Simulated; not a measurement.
# LaCo5 (P6/mmm): from the listed cell to zero pressure, part 2 of 4

Where does the pressure of LaCo5 (P6/mmm) vanish?

DFT r²SCAN, scalar-relativistic, plane waves, PAW.

## (3) Another level, run 2

File input.yaml:

```yaml
crystal:
  lattice:
    - [5.0485718422, 0.0, 0.0]
    - [-2.5242859211, 4.3721914682, 0.0]
    - [0.0, 0.0, 3.9579805973]
  atoms:
    - { symbol: La, position: [0.0, 0.0, 0.0] }
    - { symbol: Co, position: [0.3333333333, 0.6666666667, 0.0], spin: 1.5 }
    - { symbol: Co, position: [0.6666666667, 0.3333333333, 0.0], spin: 1.5 }
    - { symbol: Co, position: [0.5, 0.0, 0.5], spin: 1.5 }
    - { symbol: Co, position: [0.5, 0.5, 0.5], spin: 1.5 }
    - { symbol: Co, position: [0.0, 0.5, 0.5], spin: 1.5 }
basis:
  ecutwfc: 500
  ecutrho_ratio: 4
kpoints:
  mp_grid: { grid: [10, 10, 10] }
hamiltonian:
  xc: r2scan
scf:
  occupations: { method: gaussian, width: 0.05 }
output:
  forces: true
  stress: true
  eigenvalues: true
  populations: true
magnetization:
  spin_polarized: true
relax:
  f_tol: 0.02
  max_steps: 40
  cell: { stress_tol: 0.2, fix: [volume] }
```

Run with:

```bash
dft run input.yaml --threads 4 --pin off --max-ram 10240MiB --backend cpu --events-out ev --progress --plain --runs-dir out
```

The log of the run:

```text
Warning: RAYON_NUM_THREADS=4 ignored (pool sized by the plan → 4); use --threads N
La: projections on atomic orbitals take those of the free atom [Kr 4d10] 4f0 5s2 5p6 5d1 6s2, of charge +0.00 (hamiltonian.pseudopotentials.projection_atoms); the dataset's partial waves leave at most 1.9e-5 of an orbital's norm unspanned inside its sphere
Engine: dft, x86_64-unknown-linux-gnu
Pseudopotentials: kind: paw
Pseudopotential: La, paw, valence charge 11, recommended cutoff 500 eV (meta_gga), La.paw
Pseudopotential: Co, paw, valence charge 17, recommended cutoff 500 eV (meta_gga), Co.paw
Functional definition: r2SCAN
  parameter k0 = 0.174
  parameter k1 = 0.065
  parameter a1 = 4.9479
  exchange = r2scan_x(k0 = k0, k1 = k1, a1 = a1)
  correlation = r2scan_c
Crystal: 6 atoms, lattice volume = 87.366 Å³
Basis set: ecut = 500 eV, 2241 PW (Γ), exchange–correlation on 160×160×120 points (64 copies of the dense FFT grid, shifted against one another)
Bands: 63, of which v1, the nominal top of the filled ones, is band 48 counted from 1 (47 counted from 0)
Symmetry: 24 space group operations
Space group: P6/mmm (ITA 191), of the structure as read, at distance tolerance 4.4e-5 Å
Magnetic group: BNS 191.233 (UNI 1463), of the structure as read, at distance tolerance 4.4e-5 Å
k-points: 84 of 1000
Non-local potential: La, projectors of the file, l = 0: 3, l = 1: 2, l = 2: 2, l = 3: 3
Non-local potential: Co, projectors of the file, l = 0: 3, l = 1: 2, l = 2: 3, l = 3: 1
PAW form: soft (Blöchl's): semilocal exchange-correlation on the pseudo side does not see the compensation charge
PAW frozen core: La, regenerated for the run's functional (the file was generated under x = pbe(κ = 0.804, μ = 0.2195149727645171), c = pbe(β = 0.06672455060314922))
PAW frozen core: Co, regenerated for the run's functional (the file was generated under x = pbe(κ = 0.804, μ = 0.2195149727645171), c = pbe(β = 0.06672455060314922))
PAW one-centre angular grid: La, 974 points (default); XC on 160 Gauss nodes
PAW one-centre angular grid: Co, 590 points (default); XC on 160 Gauss nodes
Initial density: superposition of atomic densities (chi_scale 0.1, normalization cell, long waves kept (reshape's long-wave potential 0.00 eV rms))
Starting moments: Σ|m| = 7.5 μB on 5 of 6 sites
Initial wavefunctions: pseudopotential atomic-orbital guess
Functional: x = r2scan, c = r2scan; τ floored in thin density (d = 2e-4 eV/Å³)
SCF iter   1: F=—  HF=-31922.621634 eV  |F-HF|=—  |Δ(HF+E_count)|=         —  Δρ=1.24e-1 (↑3.57e-2 ↓1.24e-1)  dr2=1.54e1  dr2_τ=8.05e-2  dr2_m=1.69e0  M=8.043 μB ∫|m|=8.877 μB  β_m=1.00  ethr=3.10e-3  ⟨swp⟩=4.8  Hψ=31368  notcnv=0  defer=5
Mixer restart at iter 1: flushing history
preconditioner: auto → Kerker (q_TF=auto, 2.771 Å⁻¹)  [metal: Δε(μ)=0.001 eV  Ē_g=6.200 eV  σ=0.050 eV  W_gap=0.01  n_scr=26 (ndim 8)  ℏωp=29.2 eV  f_vac=0.000  D(μ)=11.09/eV (n_scr^D=150)]
spin=Collinear: Kerker preconditioning applied to the charge; magnetization (m = ρ↑ − ρ↓) channel mixes plain (no charge-response kernel on spin).
SCF iter   2: F=—  HF=-31917.703818 eV  |F-HF|=—  |Δ(HF+E_count)|=    4.92e0  Δρ=2.47e-2 (↑1.39e-2 ↓2.47e-2)  dr2=4.31e-1  dr2_τ=8.74e-2  dr2_m=2.06e-1  M=8.032 μB ∫|m|=9.551 μB  β_m=1.00  ethr=3.10e-3  ⟨swp⟩=2.9  Hψ=21409  notcnv=0  defer=1199  κ⁻¹=1.0e0(r=1)
SCF iter   3: F=—  HF=-31919.237286 eV  |F-HF|=—  |Δ(HF+E_count)|=    1.53e0  Δρ=1.19e-2 (↑1.19e-2 ↓9.05e-3)  dr2=1.58e-1  dr2_τ=3.73e-3  dr2_m=1.43e-2  M=7.965 μB ∫|m|=9.910 μB  β_m=1.00  ethr=4.49e-4  ⟨swp⟩=2.5  Hψ=16992  notcnv=0  defer=1213  κ⁻¹=1.4e-2(r=2)
SCF iter   4: F=—  HF=-31921.011246 eV  |F-HF|=—  |Δ(HF+E_count)|=         —  Δρ=4.62e-2 (↑2.54e-2 ↓4.62e-2)  dr2=5.37e-1  dr2_τ=1.01e-2  dr2_m=9.57e-1  M=9.281 μB ∫|m|=11.342 μB  β_m=1.00  ethr=1.64e-4  ⟨swp⟩=2.5  Hψ=16878  notcnv=0  defer=1204
Mixer restart at iter 4: flushing history
SCF iter   5: F=—  HF=-31921.840493 eV  |F-HF|=—  |Δ(HF+E_count)|=   8.29e-1  Δρ=6.43e-2 (↑2.57e-2 ↓6.43e-2)  dr2=4.73e0  dr2_τ=1.97e-2  dr2_m=3.56e-1  M=8.059 μB ∫|m|=10.485 μB  β_m=1.00  ethr=5.21e-5  ⟨swp⟩=3.4  Hψ=24657  notcnv=0  defer=1203
SCF iter   6: F=—  HF=-31921.948575 eV  |F-HF|=—  |Δ(HF+E_count)|=   1.08e-1  Δρ=1.46e-2 (↑1.40e-2 ↓1.46e-2)  dr2=8.77e-1  dr2_τ=2.87e-2  dr2_m=7.78e-4  M=8.011 μB ∫|m|=10.542 μB  β_m=1.00  ethr=5.21e-5  ⟨swp⟩=3.0  Hψ=26592  notcnv=0  defer=1180  κ⁻¹=1.0e0(r=1)
SCF iter   7: F=—  HF=-31922.119581 eV  |F-HF|=—  |Δ(HF+E_count)|=   1.71e-1  Δρ=7.10e-3 (↑5.51e-3 ↓7.10e-3)  dr2=3.15e-1  dr2_τ=6.71e-4  dr2_m=1.26e-3  M=7.927 μB ∫|m|=10.548 μB  β_m=1.00  ethr=5.21e-5  ⟨swp⟩=3.0  Hψ=20758  notcnv=0  defer=1180  κ⁻¹=3.5e-2(r=2)
SCF iter   8: F=—  HF=-31922.117531 eV  |F-HF|=—  |Δ(HF+E_count)|=   2.05e-3  Δρ=4.13e-3 (↑3.84e-3 ↓4.13e-3)  dr2=1.30e-1  dr2_τ=9.71e-4  dr2_m=1.05e-3  M=7.830 μB ∫|m|=10.510 μB  β_m=1.00  ethr=5.21e-5  ⟨swp⟩=2.4  Hψ=16456  notcnv=0  defer=1185  κ⁻¹=3.5e-3(r=3)
SCF iter   9: F=—  HF=-31922.033056 eV  |F-HF|=—  |Δ(HF+E_count)|=   8.45e-2  Δρ=6.94e-3 (↑3.56e-3 ↓6.94e-3)  dr2=4.82e-2  dr2_τ=4.32e-4  dr2_m=2.84e-3  M=7.703 μB ∫|m|=10.450 μB  β_m=1.00  ethr=5.21e-5  ⟨swp⟩=3.8  Hψ=20344  notcnv=0  defer=1195  κ⁻¹=4.7e-4(r=4)
SCF iter  10: F=—  HF=-31922.082596 eV  |F-HF|=—  |Δ(HF+E_count)|=   4.95e-2  Δρ=4.38e-3 (↑2.36e-3 ↓4.38e-3)  dr2=2.76e-2  dr2_τ=7.44e-5  dr2_m=9.88e-4  M=7.763 μB ∫|m|=10.494 μB  β_m=1.00  ethr=5.02e-5  ⟨swp⟩=2.5  Hψ=18228  notcnv=0  defer=1282  κ⁻¹=3.1e-4(r=5)
SCF iter  11: F=—  HF=-31922.096132 eV  |F-HF|=—  |Δ(HF+E_count)|=   1.35e-2  Δρ=9.19e-4 (↑7.75e-4 ↓9.19e-4)  dr2=2.05e-3  dr2_τ=2.94e-5  dr2_m=3.78e-5  M=7.837 μB ∫|m|=10.558 μB  β_m=1.00  ethr=2.88e-5  ⟨swp⟩=2.1  Hψ=16432  notcnv=0  defer=1282  κ⁻¹=4.9e-5(r=6)
SCF iter  12: F=—  HF=-31922.094397 eV  |F-HF|=—  |Δ(HF+E_count)|=   1.73e-3  Δρ=7.27e-4 (↑6.03e-4 ↓7.27e-4)  dr2=5.76e-4  dr2_τ=1.61e-5  dr2_m=2.68e-5  M=7.835 μB ∫|m|=10.590 μB  β_m=1.00  ethr=2.13e-6  ⟨swp⟩=2.0  Hψ=18434  notcnv=0  defer=1278  κ⁻¹=1.5e-5(r=7)
SCF iter  13: F=—  HF=-31922.096111 eV  |F-HF|=—  |Δ(HF+E_count)|=   1.71e-3  Δρ=1.20e-3 (↑5.15e-4 ↓1.20e-3)  dr2=1.59e-3  dr2_τ=5.00e-6  dr2_m=1.07e-4  M=7.825 μB ∫|m|=10.580 μB  β_m=1.00  ethr=6.00e-7  ⟨swp⟩=2.0  Hψ=19634  notcnv=0  defer=1278  κ⁻¹=1.1e-5(r=8)
SCF iter  14: F=—  HF=-31922.096275 eV  |F-HF|=—  |Δ(HF+E_count)|=   1.64e-4  Δρ=4.20e-4 (↑2.45e-4 ↓4.20e-4)  dr2=2.29e-4  dr2_τ=1.08e-6  dr2_m=7.49e-6  M=7.817 μB ∫|m|=10.567 μB  β_m=1.00  ethr=6.00e-7  ⟨swp⟩=2.0  Hψ=14769  notcnv=0  defer=1278  κ⁻¹=3.9e-5(r=8)
SCF iter  15: F=—  HF=-31922.096189 eV  |F-HF|=—  |Δ(HF+E_count)|=   8.59e-5  Δρ=1.81e-4 (↑1.81e-4 ↓1.77e-4)  dr2=7.95e-5  dr2_τ=2.97e-7  dr2_m=4.31e-7  M=7.819 μB ∫|m|=10.565 μB  β_m=1.00  ethr=2.39e-7  ⟨swp⟩=1.2  Hψ=10669  notcnv=0  defer=1278  κ⁻¹=1.9e-5(r=8)
SCF iter  16: F=—  HF=-31922.096140 eV  |F-HF|=—  |Δ(HF+E_count)|=   4.94e-5  Δρ=6.15e-5 (↑5.45e-5 ↓6.15e-5)  dr2=5.69e-6  dr2_τ=1.54e-7  dr2_m=5.07e-7  M=7.822 μB ∫|m|=10.564 μB  β_m=1.00  ethr=8.28e-8  ⟨swp⟩=2.0  Hψ=14817  notcnv=0  defer=1278  κ⁻¹=8.9e-6(r=8)
SCF iter  17: F=—  HF=-31922.096158 eV  |F-HF|=—  |Δ(HF+E_count)|=   1.83e-5  Δρ=9.59e-5 (↑8.59e-5 ↓9.59e-5)  dr2=1.75e-5  dr2_τ=8.54e-8  dr2_m=6.69e-8  M=7.821 μB ∫|m|=10.566 μB  β_m=1.00  ethr=5.93e-9  ⟨swp⟩=2.0  Hψ=16885  notcnv=0  defer=1278  κ⁻¹=9.4e-6(r=8)
SCF iter  18: F=—  HF=-31922.096145 eV  |F-HF|=—  |Δ(HF+E_count)|=   1.31e-5  Δρ=5.12e-5 (↑2.14e-5 ↓5.12e-5)  dr2=3.02e-6  dr2_τ=1.99e-8  dr2_m=2.71e-7  M=7.821 μB ∫|m|=10.566 μB  β_m=1.00  ethr=5.93e-9  ⟨swp⟩=2.0  Hψ=18688  notcnv=0  defer=1278  κ⁻¹=7.7e-6(r=8)
SCF iter  19: F=—  HF=-31922.096153 eV  |F-HF|=—  |Δ(HF+E_count)|=   8.31e-6  Δρ=1.19e-5 (↑7.67e-6 ↓1.19e-5)  dr2=1.13e-7  dr2_τ=4.43e-9  dr2_m=1.32e-8  M=7.820 μB ∫|m|=10.565 μB  β_m=1.00  ethr=3.14e-9  ⟨swp⟩=2.0  Hψ=15253  notcnv=0  defer=1278  κ⁻¹=1.7e-5(r=8)
SCF iter  20: F=—  HF=-31922.096154 eV  |F-HF|=—  |Δ(HF+E_count)|=   3.73e-7  Δρ=9.06e-6 (↑6.09e-6 ↓9.06e-6)  dr2=7.78e-8  dr2_τ=2.72e-9  dr2_m=5.83e-9  M=7.820 μB ∫|m|=10.565 μB  β_m=1.00  ethr=1.18e-10  ⟨swp⟩=2.0  Hψ=18696  notcnv=0  defer=1278  κ⁻¹=3.6e-6(r=8)
SCF iter  21: F=—  HF=-31922.096154 eV  |F-HF|=—  |Δ(HF+E_count)|=   1.13e-7  Δρ=5.68e-6 (↑3.15e-6 ↓5.68e-6)  dr2=4.28e-8  dr2_τ=4.92e-10  dr2_m=3.88e-9  M=7.820 μB ∫|m|=10.564 μB  β_m=1.00  ethr=8.11e-11  ⟨swp⟩=2.0  Hψ=15236  notcnv=0  defer=1278  κ⁻¹=2.6e-6(r=8)
SCF iter  22: F=—  HF=-31922.096154 eV  |F-HF|=—  |Δ(HF+E_count)|=   4.63e-9  Δρ=3.86e-6 (↑2.47e-6 ↓3.86e-6)  dr2=2.40e-8  dr2_τ=1.77e-10  dr2_m=1.26e-9  M=7.820 μB ∫|m|=10.564 μB  β_m=1.00  ethr=4.46e-11  ⟨swp⟩=2.0  Hψ=14388  notcnv=0  defer=1278  κ⁻¹=1.6e-5(r=8)
SCF iter  23: F=-31922.096154 eV  HF=-31922.096154 eV  |F-HF|=4.04e-9  |Δ(HF+E_count)|=   4.51e-8  Δρ=2.23e-6 (↑1.64e-6 ↓2.23e-6)  dr2=7.75e-9  dr2_τ=1.12e-10  dr2_m=6.57e-10  M=7.820 μB ∫|m|=10.564 μB  ethr=2.50e-11  ⟨swp⟩=7.2  Hψ=41741  notcnv=0
SCF 1 converged in 23 iterations: F = -31922.096154 eV  dr2 = 7.75e-9
relax step   1: F+E_penalty+E_count = -31922.09615374 eV  Δ(F+E_penalty+E_count) = +0.000e0 eV  max|allowed force component| = 1.388e-17 eV/Å  Δτ_max = 0.0000 Å  P = -0.128 GPa  Ω = 87.366 Å³  fix = [volume]  reactions: volume -0.128 GPa  (23 SCF iters, dr2 threshold 1.00e-7 eV, accepted)
[... 24 lines left out ...]
relax step   2: F+E_penalty+E_count = -31922.11055460 eV  Δ(F+E_penalty+E_count) = -1.440e-2 eV  max|allowed force component| = 1.397e-17 eV/Å  Δτ_max = 0.0000 Å  P = +0.172 GPa  Ω = 87.366 Å³  energy of the carried Pulay correction = -2.073e-5 eV  fix = [volume]  reactions: volume +0.172 GPa  (17 SCF iters, dr2 threshold 6.00e-7 eV, accepted)
[... 21 lines left out ...]
relax step   3: F+E_penalty+E_count = -31922.10396284 eV  Δ(F+E_penalty+E_count) = +6.592e-3 eV  max|allowed force component| = 2.891e-17 eV/Å  Δτ_max = 0.0000 Å  P = +1.731 GPa  Ω = 87.366 Å³  energy of the carried Pulay correction = -1.452e-4 eV  fix = [volume]  (15 SCF iters, dr2 threshold 6.00e-7 eV, rejected (line search))
[... 24 lines left out ...]
relax step   4: F+E_penalty+E_count = -31922.13069652 eV  Δ(F+E_penalty+E_count) = -2.014e-2 eV  max|allowed force component| = 3.123e-17 eV/Å  Δτ_max = 0.0000 Å  P = +0.857 GPa  Ω = 87.366 Å³  energy of the carried Pulay correction = -7.579e-5 eV  fix = [volume]  reactions: volume +0.857 GPa  (20 SCF iters, accepted)
[... 15 lines left out ...]
relax step   5: F+E_penalty+E_count = -31922.13103881 eV  Δ(F+E_penalty+E_count) = -3.423e-4 eV  max|allowed force component| = 3.123e-17 eV/Å  Δτ_max = 0.0000 Å  P = +0.858 GPa  Ω = 87.366 Å³  fix = [volume]  reactions: volume +0.858 GPa  stress off target by 1.53e-1 GPa on what of the cell is left free  SCF on the basis re-selected at this cell (its energy is not comparable with the rows above)  (11 SCF iters)
basis re-selected at this cell: Δ(F+E_penalty+E_count) = -3.423e-4 eV, ΔP = +0.000 GPa vs the last step (what re-selecting the basis moved, of the pressure what is left beyond the Pulay correction that the steps carried, after the strain that the cell walked since its last selection, with what the two solves' SCF thresholds leave and, on support functions, any second-order correction that the steps lacked; it is no measure of the basis error at this ecutwfc). This SCF's stress stands 1.53e-1 GPa from its target on what of the cell is left free (relax.cell.stress_tol is 2.00e-1 GPa) and its largest allowed force component is 3.12e-17 eV/Å (relax.f_tol is 2.00e-2 eV/Å): within both
SCF converged after 11 iterations
Stability not checked: this state was not tested for a lower state beside it, because the mixer in use, unlike msr1, does not test its closes by its own steps (another_mixer; see scf.mixing.algorithm and scf.lower_state_search)
Magnetization: 7.9151 μB (51.9576 up, 44.0424 down)
Absolute magnetization: 10.5703 μB (∫|ρ↑−ρ↓|, with the PAW one-centre terms)
Spin contamination: 0.6601 ħ² per cell (⟨S²⟩ above its minimum at these occupations)
Per-site moments (μB) at R_I (Å): [(-0.25782180752098816, 1.2203142765361517), (1.8532240545480676, 1.00015763161363), (1.853224054548068, 1.0001576316136302), (1.8302755646733748, 1.00015763161363), (1.8302755646733762, 1.0001576316136305), (1.830275564673374, 1.0001576316136302)]
Free energy (F): -31922.131039 eV
Harris-Foulkes:  -31922.131039 eV  (|F-HF|=1.27e-10)
Internal energy: -31922.120486 eV  (E = F + TS)
E sigma→0 (E₀):  -31922.125762 eV
Entropy (-TS):   -0.010553 eV (-1.759 meV/atom)
Fermi energy:    16.431577 eV
--- Per-component energies (eV) ---
  E_band       = -1540.944615
  E_kinetic    = 2466.317840
  E_local      = -18020.751542  (includes V_loc(G=0)·N_el)
  E_nonlocal   = 2376.541301
  E_hartree    = 7735.216919
  E_xc         = -920.077794
  E_vxc        = -1309.678873  (∫ρ·V_xc dr)
  E_paw        = -13059.791495  (= ΣΔE_a)
  E_vpaw       = -2605.661454  (= ΣTr[D̂ρ^β])
  E_aug_tail   = 0.000167  (compensation charges beyond the density's cutoff)
  E_vtau       = 81.854367  (kinetic-family band-sum trace: ∫τ·v_τ [+ j·A + Jᵃ·Aᵃ] dr)
  E_ewald      = -12498.168365
  E_core_change = -1.407519  (= ΣΔE_core)
  E_smearing   = -0.010553  (= −TS)
  E_closure    = -0.000000  (closes the sum)
  Σ components = -31922.131039   (vs F -31922.131039, Δ=0.00e0)
--- Forces (eV/Å), atoms counted from 1 ---
  atom   1  La    -0.00000000    -0.00000000     0.00000000
  atom   2  Co     0.00000000    -0.00000000     0.00000000
  atom   3  Co     0.00000000     0.00000000    -0.00000000
  atom   4  Co    -0.00000000     0.00000000     0.00000000
  atom   5  Co     0.00000000    -0.00000000     0.00000000
  atom   6  Co    -0.00000000     0.00000000     0.00000000
  max |Σ_I F_I| component: 2.63e-29 eV/Å
--- Stress (GPa, compression-positive) ---
        0.933874      -0.000000      -0.000000
       -0.000000       0.933874       0.000000
       -0.000000       0.000000       0.704753
  P = ⅓ Tr σ = 0.8575 GPa (8.575 kbar)
--- Band table (eV; the first three rows and the last of 168) ---
  k-point 0 ↑: bands = ["-84.0380", "-84.0255", "-83.9448", "-83.9377", "-83.9377", "-46.1803", "-46.1106", "-45.8970", "-45.8106", "-45.8106", "-45.8016", "-45.8016", "-45.7597", "-45.7044", "-45.7044", "-45.6558", "-45.6558", "-45.6261", "-45.6261", "-45.5810", "-16.5429", "-0.0374", "-0.0374", "0.3082", "8.4049", "10.7262", "11.6537", "11.6537", "11.8175", "11.8175", "12.1072", "12.1072", "12.1857", "12.2374", "12.2582", "12.8893", "12.8893", "13.3648", "13.3648", "13.4783", "13.4783", "13.5512", "13.5661", "13.8223", "13.8223", "14.3132", "14.3132", "14.8764", "15.1911", "15.1911", "15.9836", "16.8237", "16.8237", "17.9372", "18.2059", "18.5527", "18.5527", "19.7984", "19.8138", "19.8138", "20.2438", "20.3361", "20.3361"]
[... 3 lines left out ...]
--- Relaxed structure (4 steps of the walk, 3 accepted, 1 SCFs on fresh bases) ---
  F+E_penalty+E_count = -31922.13103881 eV   max|allowed force component| = 3.123e-17 eV/Å   (the final SCF, on the basis selected at the relaxed cell)
  cell:  # Å, volume = 87.3658 Å³
    - [5.123991098575206, 8.765066720792514e-34, 1.3750966667246764e-18]
    - [-2.561995549287603, 4.437506460131462, -6.875483333623381e-19]
    - [1.078048623731485e-18, 1.073693620046983e-34, 3.842324226808067]
  atoms:
    - { symbol: La, position: [-1.3333269738593668e-34, 1.2159506636433366e-35, 4.2239069816981844e-38] }
    - { symbol: Co, position: [0.33333333333333337, 0.6666666666666669, 1.4328052196273572e-36] }
    - { symbol: Co, position: [0.6666666666666667, 0.33333333333333337, -4.81482486096809e-35] }
    - { symbol: Co, position: [0.5, -2.0648218816584977e-36, 0.49999999999999994] }
    - { symbol: Co, position: [0.5, 0.5, 0.49999999999999994] }
    - { symbol: Co, position: [-1.0519618428213612e-19, 0.5, 0.49999999999999994] }
--- Löwdin populations: 6 sites ---
  site symbol       q [e]    m [muB]
     0     La     11.5702    -0.7180
     1     Co     16.6633     1.8373
     2     Co     16.6633     1.8373
     3     Co     16.6782     1.8102
     4     Co     16.6782     1.8102
     5     Co     16.6782     1.8102
  spilling = 0.011130 (of n_electrons = 96.000000)
```

Run time: 4.2 min. Hardware: 4 threads of Intel Xeon Platinum 8175M at 2.50GHz (Skylake/Cascade Lake), shared host; peak memory 1.4 GiB.

How the relaxation went:

| step | energy from step 1 (meV/atom) | largest force component (eV/Å) | pressure (GPa) | volume (Å³/atom) |
| --- | --- | --- | --- | --- |
| 1 | 0.0 | 0.000 | -0.13 | 14.561 |
| 2 | -2.4 | 0.000 | 0.17 | 14.561 |
| 3 | -1.3 | 0.000 | 1.73 | 14.561 |
| 4 | -5.8 | 0.000 | 0.86 | 14.561 |
| 5 | -5.8 | 0.000 | 0.86 | 14.561 |

Step 1 is the start. Step 3 was tried and not accepted. Step 5 repeats the geometry before it on a plane-wave basis chosen anew for the final cell, which shifts the energy by -0.1 meV/atom. The run keeps the 24 symmetry operations that it found, so it can't reach a distortion that breaks them.

Read off: volume 14.561 Å³/atom, pressure 0.86 GPa, a metal on this mesh, moments in the atoms' spheres La -0.26; Co 1.85, 1.83 μB.

(Part 2 of 4 ends here.)
